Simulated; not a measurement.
**PbSe (Fm-3m): relaxation of cell and ions in Python**

Wanted for PbSe (Fm-3m): a relaxation of cell and ions.

Program: an electronic-structure code through its Python package. Level of theory: DFT PBE, plane waves, PAW. These are calculated values, not measurements.

## 1. The system

The structure is cubic, space group Fm-3m (No. 225). Conventional cell: a = 6.121 Å, b = 6.121 Å, c = 6.121 Å, α = 90.00°, β = 90.00°, γ = 90.00°. Pb (site symmetry m-3m) is surrounded by 6 Se at 3.06 Å. Se (site symmetry m-3m) has 6 Pb at 3.06 Å as nearest neighbours.

No structure file is read: the coordinates are typed or built in the script.

## 2. The script

The input, run_vcrelax.py:

```python
"""Cell relaxation of PbSe."""

import dft as az
from ase import Atoms
from ase.data import atomic_numbers
from ase.io import write
from ase.neighborlist import neighbor_list
import numpy as np
import spglib

FUNCTIONAL = "pbe"

def edges_and_angles(cell):
    cell = np.asarray(cell)
    a, b, c = np.linalg.norm(cell, axis=1)
    cosines = cell[1] @ cell[2] / (b * c), cell[0] @ cell[2] / (a * c), cell[0] @ cell[1] / (a * b)
    return (a, b, c, *np.degrees(np.arccos(cosines)))

pbse = (
    az.Lattice.of((0.0, 3.06065, 3.06065), (3.06065, 0.0, 3.06065), (3.06065, 3.06065, 0.0))
    .atom("Pb", (0.0, 0.0, 0.0))
    .atom("Se", (0.5, 0.5, 0.5))
)

# a pressure is positive in compression
calculation = pbse.calculation()
calculation = calculation.occupations(az.OccupationsMethod.FIXED).kpoints(6, center="gamma")
calculation = calculation.functional(FUNCTIONAL)
calculation = calculation.relax(pressure=30)
steps = []


def collect(event):
    if event["event"] == "relax_step":
        steps.append(event["data"])


result = calculation.session().plan().execute(on_event=collect)
rep = result.report
for s in steps:
    flag = "" if s["accepted"] else "  (rejected)"
    print("step %2d  E = %.5f eV  largest force component = %.4f eV/A%s" % (s["step"], s["lagrangian_ev"], s["allowed_force_max_ev_ang"], flag))

first, last = steps[0], steps[-1]
symbols = [site.symbol for site in result.lattice.sites]
print(f"energy gained {first['lagrangian_ev'] - last['lagrangian_ev']:.4f} eV in {len(steps) - 1} steps")
for label, vectors in (("before", first["cell_ang"]), ("after", result.lattice.cell_ang)):
    print(label, "a b c (A) {:.4f} {:.4f} {:.4f}  angles {:.2f} {:.2f} {:.2f}".format(*edges_and_angles(vectors)), f" V = {abs(np.linalg.det(vectors)):.3f} A^3")
print("final stress xx yy zz (GPa, compression positive):", np.round(np.diag(rep["stress_gpa"]), 3) + 0.0)

fractions = [site.position_frac for site in result.lattice.sites]
numbers = [atomic_numbers[s] for s in symbols]
for tolerance in (1e-3, 1e-2, 1e-1):
    print(f"space group at {tolerance} A:", spglib.get_spacegroup((result.lattice.cell_ang, fractions, numbers), symprec=tolerance))

relaxed = Atoms(symbols, positions=[site.position_ang for site in result.lattice.sites], cell=result.lattice.cell_ang, pbc=True)
write("relaxed.cif", relaxed, format="cif")

final = Atoms(symbols, positions=last["positions_ang"], cell=result.lattice.cell_ang, pbc=True)
i, j, d = neighbor_list("ijd", final, 4.5)
print("neighbours within 1.2 times the shortest distance of each atom (A)")
for atom in range(len(final)):
    near = [m for m in np.argsort(d) if i[m] == atom]
    shell = [m for m in near if d[m] < 1.2 * d[near[0]]]
    print(f"{symbols[atom]}{atom} ({len(shell)}):", ", ".join(f"{symbols[j[m]]} {d[m]:.3f}" for m in shell))

print("%-22s %14.5f eV" % ("F = E - TS", rep["free_energy_ev"]))
print("%-22s %14.5f eV" % ("E", rep["internal_energy_ev"]))
print("%-22s %14.5f eV" % ("Harris-Foulkes", rep["harris_foulkes_ev"]))
print("%-22s %14.5f eV" % ("Fermi level", rep["fermi_energy_ev"]))
```

## 3. What the engine is handed

The package turns the script's settings into the engine's input:

```yaml
crystal:
  lattice:
    - [0.0, 3.06065, 3.06065]
    - [3.06065, 0.0, 3.06065]
    - [3.06065, 3.06065, 0.0]
  atoms:
    - { symbol: Pb, position: [0.0, 0.0, 0.0] }
    - { symbol: Se, position: [0.5, 0.5, 0.5] }
kpoints:
  mp_grid:
    grid: [6, 6, 6]
    shift: [0.0, 0.0, 0.0]
hamiltonian:
  xc: pbe
scf:
  occupations:
    method: fixed
relax:
  cell:
    p_target: 30.0
```

## 4. The run

Started as:

```
$ python run_vcrelax.py
```

The program printed:

```text
DeckWarning: basis.ecutwfc = 420 eV, auto-derived from the records' recommended cutoffs: set by Pb (normal level)
step  1  E = -17376.60599 eV  largest force component = 0.0000 eV/A
step  2  E = -17376.24336 eV  largest force component = 0.0000 eV/A
step  3  E = -17375.20775 eV  largest force component = 0.0000 eV/A
step  4  E = -17375.51905 eV  largest force component = 0.0000 eV/A
step  5  E = -17375.47310 eV  largest force component = 0.0000 eV/A
step  6  E = -17375.47193 eV  largest force component = 0.0000 eV/A
step  7  E = -17375.46939 eV  largest force component = 0.0000 eV/A
step  8  E = -17375.46937 eV  largest force component = 0.0000 eV/A
energy gained -1.1366 eV in 7 steps
before a b c (A) 4.3284 4.3284 4.3284  angles 60.00 60.00 60.00  V = 57.342 A^3
after a b c (A) 3.9460 3.9460 3.9460  angles 60.00 60.00 60.00  V = 43.447 A^3
final stress xx yy zz (GPa, compression positive): [30. 30. 30.]
space group at 0.001 A: Fm-3m (225)
space group at 0.01 A: Fm-3m (225)
space group at 0.1 A: Fm-3m (225)
neighbours within 1.2 times the shortest distance of each atom (A)
Pb0 (6): Se 2.790, Se 2.790, Se 2.790, Se 2.790, Se 2.790, Se 2.790
Se1 (6): Pb 2.790, Pb 2.790, Pb 2.790, Pb 2.790, Pb 2.790, Pb 2.790
F = E - TS               -17375.46937 eV
E                        -17375.46937 eV
Harris-Foulkes           -17375.46937 eV
Fermi level                  13.68206 eV
```

(Warnings from the package without file and line.)

It took 9.1 s on 1 thread of Arm Neoverse V1, shared host; peak memory 0.44 GiB.

File relaxed.cif afterwards:

```cif
data_image0
_chemical_formula_structural       PbSe
_chemical_formula_sum              "Pb1 Se1"
_cell_length_a       3.9460113110224
_cell_length_b       3.9460113110224
_cell_length_c       3.9460113110224
_cell_angle_alpha    59.99999999999999
_cell_angle_beta     59.99999999999999
_cell_angle_gamma    59.99999999999999

_space_group_name_H-M_alt    "P 1"
_space_group_IT_number       1

loop_
  _space_group_symop_operation_xyz
  'x, y, z'

loop_
  _atom_site_type_symbol
  _atom_site_label
  _atom_site_symmetry_multiplicity
  _atom_site_fract_x
  _atom_site_fract_y
  _atom_site_fract_z
  _atom_site_occupancy
  Pb  Pb1       1.0  1.9664225168544487e-36  0.0  0.0  1.0000
  Se  Se1       1.0  0.5  0.5  0.5  1.0000
```

## 5. What the engine kept of the run

The report of the run holds:

```csv
item,value
SCF cycles in all,38
k-points solved,16
plane waves,869
bands,19
valence electrons,30
free energy (eV),-17375.46937
Fermi level (eV),13.682
"lowest empty less highest filled level on the mesh, by band count (eV)",1.036
pressure (GPa; positive when compressed),30.00
```

## 6. The relaxation, step by step

Step by step:

| step | energy from step 1 (eV/cell) | largest force component (eV/Å) | pressure (GPa) | volume (Å³) |
| --- | --- | --- | --- | --- |
| 1 | 0.0000 | 0.0000 | 2.39 | 57.34 |
| 2 | 0.3626 | 0.0000 | 13.54 | 49.36 |
| 3 | 1.3982 | 0.0000 | 35.16 | 42.15 |
| 4 | 1.0869 | 0.0000 | 29.05 | 43.71 |
| 5 | 1.1329 | 0.0000 | 29.96 | 43.46 |
| 6 | 1.1341 | 0.0000 | 29.95 | 43.46 |
| 7 | 1.1366 | 0.0000 | 30.00 | 43.45 |
| 8 | 1.1366 | 0.0000 | 30.00 | 43.45 |

Step 1 is the start. Steps 6, 8 each repeat the geometry before them on a plane-wave basis chosen anew, so the energy can jump there without any move.

Lengths and angles in the start's conventional setting:

«Before» is this run's own start.

|  | before | after | change |
| --- | --- | --- | --- |
| a (Å) | 6.121 | 5.581 | -8.8 % |
| b (Å) | 6.121 | 5.581 | -8.8 % |
| c (Å) | 6.121 | 5.581 | -8.8 % |
| volume (Å³/atom) | 28.67 | 21.72 | -24.2 % |
| shortest distance (Å) | 3.061 | 2.790 | -8.8 % |
| space group (0.01 Å) | Fm-3m | Fm-3m | same |

The run keeps the 48 symmetry operations of the start, so it could not have lowered the symmetry.

Under a set pressure the enthalpy E + pV is minimised, so E itself may rise.

## 7. Outcome

```
                    quantity                                                                      value
                 free energy                                        -17375.4694 eV (-8687.7347 eV/atom)
     moves of the relaxation                                                                          5
last largest force component                                                                0.0000 eV/Å
   relaxed conventional cell  a = 5.581 Å, b = 5.581 Å, c = 5.581 Å, α = 90.00°, β = 90.00°, γ = 90.00°
      space group at the end                                                                      Fm-3m
```

What this shows: The volume shrank by 24.2 % over 5 moves under the 30 GPa asked, and the space group stayed Fm-3m. Caveats:
- Forces vanish by symmetry, so the ions can't move, and the end may be a saddle.
- Part of the cell is held or a pressure is applied, so the end point needn't be the zero-pressure lattice.
- At a fixed pressure a relaxation lowers the enthalpy F + PV, while F alone can rise.
- An absolute Fermi energy rests on an arbitrary zero of the periodic potential and has no direct meaning.
- Energies along a relaxation are free energies. Rows at an unchanged volume are solved on a plane-wave basis chosen afresh for that cell, so the energy jumps there and such rows are no steps of the walk.
- Edges and angles that the script prints are those of the cell as typed, here a primitive one.
- Symmetry holds the cell in this phase, whether or not it is the stable one at this pressure.
- Spin-orbit coupling, which matters for elements this heavy, is left out.
